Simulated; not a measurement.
# Li3Ag (Fm-3m): convergence test of the k-point mesh

How fine a k-point mesh does Li3Ag (Fm-3m) need? Wanted for Li3Ag (Fm-3m): a convergence test of the k-point mesh.

Program: an electronic-structure code through its Python package. Level of theory: DFT r2SCAN, plane waves, PAW. These are calculated values, not measurements.

## (1) The system

The structure is cubic, space group Fm-3m (No. 225). The conventional cell has a = 6.404 Å, b = 6.404 Å, c = 6.404 Å, α = 90.00°, β = 90.00°, γ = 90.00°. Around Li (site symmetry -43m) lie 4 Li at 2.77 Å and 4 Ag at 2.77 Å. Li (site symmetry m-3m) is surrounded by 8 Li at 2.77 Å. Around Ag (site symmetry m-3m) lie 8 Li at 2.77 Å.

No structure file is read: the coordinates are typed or built in the script.

## (2) Script

File li3ag_kconv.py:

```python
# -*- coding: utf-8 -*-
'''Convergence of Li3Ag with the k-point mesh.'''

import warnings

import dft as az
from ase import Atoms
import pandas as pd


def main():
    warnings.simplefilter('ignore', az.DeckWarning)

    atoms = Atoms(
        ['Li', 'Li', 'Li', 'Ag'],
        scaled_positions=[
            [0.25, 0.25, 0.25],
            [0.75, 0.75, 0.75],
            [0.5, 0.5, 0.5],
            [0.0, 0.0, 0.0],
        ],
        cell=[
            [0.0, 3.20195, 3.20195],
            [3.20195, 0.0, 3.20195],
            [3.20195, 3.20195, 0.0],
        ],
        pbc=True,
    )
    xtal = az.Crystal.from_ase(atoms)

    calculation = (
        xtal.calculation()
        .functional(az.Functional.R2SCAN)
        .occupations(az.OccupationsMethod.METHFESSEL_PAXTON, width=0.1)
    )

    rows = []
    for value in [0.8, 0.6, 0.5, 0.4, 0.33]:
        report = calculation.kpoints(spacing=value).run().report
        rows.append((value, report['free_energy_ev'] / len(report['lattice']['sites']), report['n_iterations'], report['n_kpoints']))

    table = pd.DataFrame(rows, columns=['spacing (1/A)', 'F/atom (eV)', 'iterations', 'k-points'])
    print(table.round(5).to_string(index=False))

    # differences from the last row
    for row in rows[:-1]:
        shift = 1000 * (row[1] - rows[-1][1])
        print(f'{row[0]}: {shift:+.2f} meV/atom' + ('  (within 5 meV)' if abs(shift) < 5 else ''))


if __name__ == '__main__':
    main()
```

## (3) The calls as engine input

The package turns the script's settings into the engine's input (first run):

```yaml
crystal:
  lattice:
    - [0.0, 3.20195, 3.20195]
    - [3.20195, 0.0, 3.20195]
    - [3.20195, 3.20195, 0.0]
  atoms:
    - { symbol: Li, position: [0.25, 0.25, 0.25] }
    - { symbol: Li, position: [0.75, 0.75, 0.75] }
    - { symbol: Li, position: [0.5, 0.5, 0.5] }
    - { symbol: Ag, position: [0.0, 0.0, 0.0] }
kpoints:
  mp_grid:
    kspacing: 0.8
hamiltonian:
  xc: r2scan
scf:
  occupations:
    method: methfessel_paxton
    width: 0.1
```

## (4) The run

Started as:

```console
$ python li3ag_kconv.py
```

What it wrote:

```text
 spacing (1/A)  F/atom (eV)  iterations  k-points
          0.80  -2054.93078           6         4
          0.60  -2054.93078           6         4
          0.50  -2054.95150           6         8
          0.40  -2054.95265           6        10
          0.33  -2054.94361           6        16
0.8: +12.82 meV/atom
0.6: +12.82 meV/atom
0.5: -7.89 meV/atom
0.4: -9.04 meV/atom
```

Wall time 11 s (1 thread of Arm Neoverse V1, shared host); peak memory 0.55 GiB.

## (5) What changed from run to run

The engine's inputs for some of the other runs:

Run 2, against run 1:

```diff
@@ -13 +13 @@
-    kspacing: 0.8
+    kspacing: 0.6
```

Run 3, against run 1:

```diff
@@ -13 +13 @@
-    kspacing: 0.8
+    kspacing: 0.5
```

Run 5, against run 1:

```diff
@@ -13 +13 @@
-    kspacing: 0.8
+    kspacing: 0.33
```

## (6) The engine's runs

One row for each of the 5 runs:

```tsv
run	k spacing	energy from run 5 (meV/atom)	SCF cycles	CPU time (s)
1	0.8	12.82	6	1.6
2	0.6	12.82	6	1.4
3	0.5	-7.89	6	1.7
4	0.4	-9.04	6	1.9
5	0.33	0.00	6	2.7
```

Energies are free energies F = E - TS of the smeared occupations. 

## (7) Outcome

```
                              quantity           value
                         runs compared               5
       last run but one, from the last  -9.04 meV/atom
within 5 meV/atom of the last run from  no earlier run
```

In words: The last two runs still differ by 9.0 meV/atom, so the sweep hasn't reached convergence. The error takes both signs: k-point sampling isn't variational, and a metal's Fermi surface makes it slow. This cell is a computed structure, which may not be the phase found in nature. Shifts are counted from the finest mesh, which is itself no proven limit.
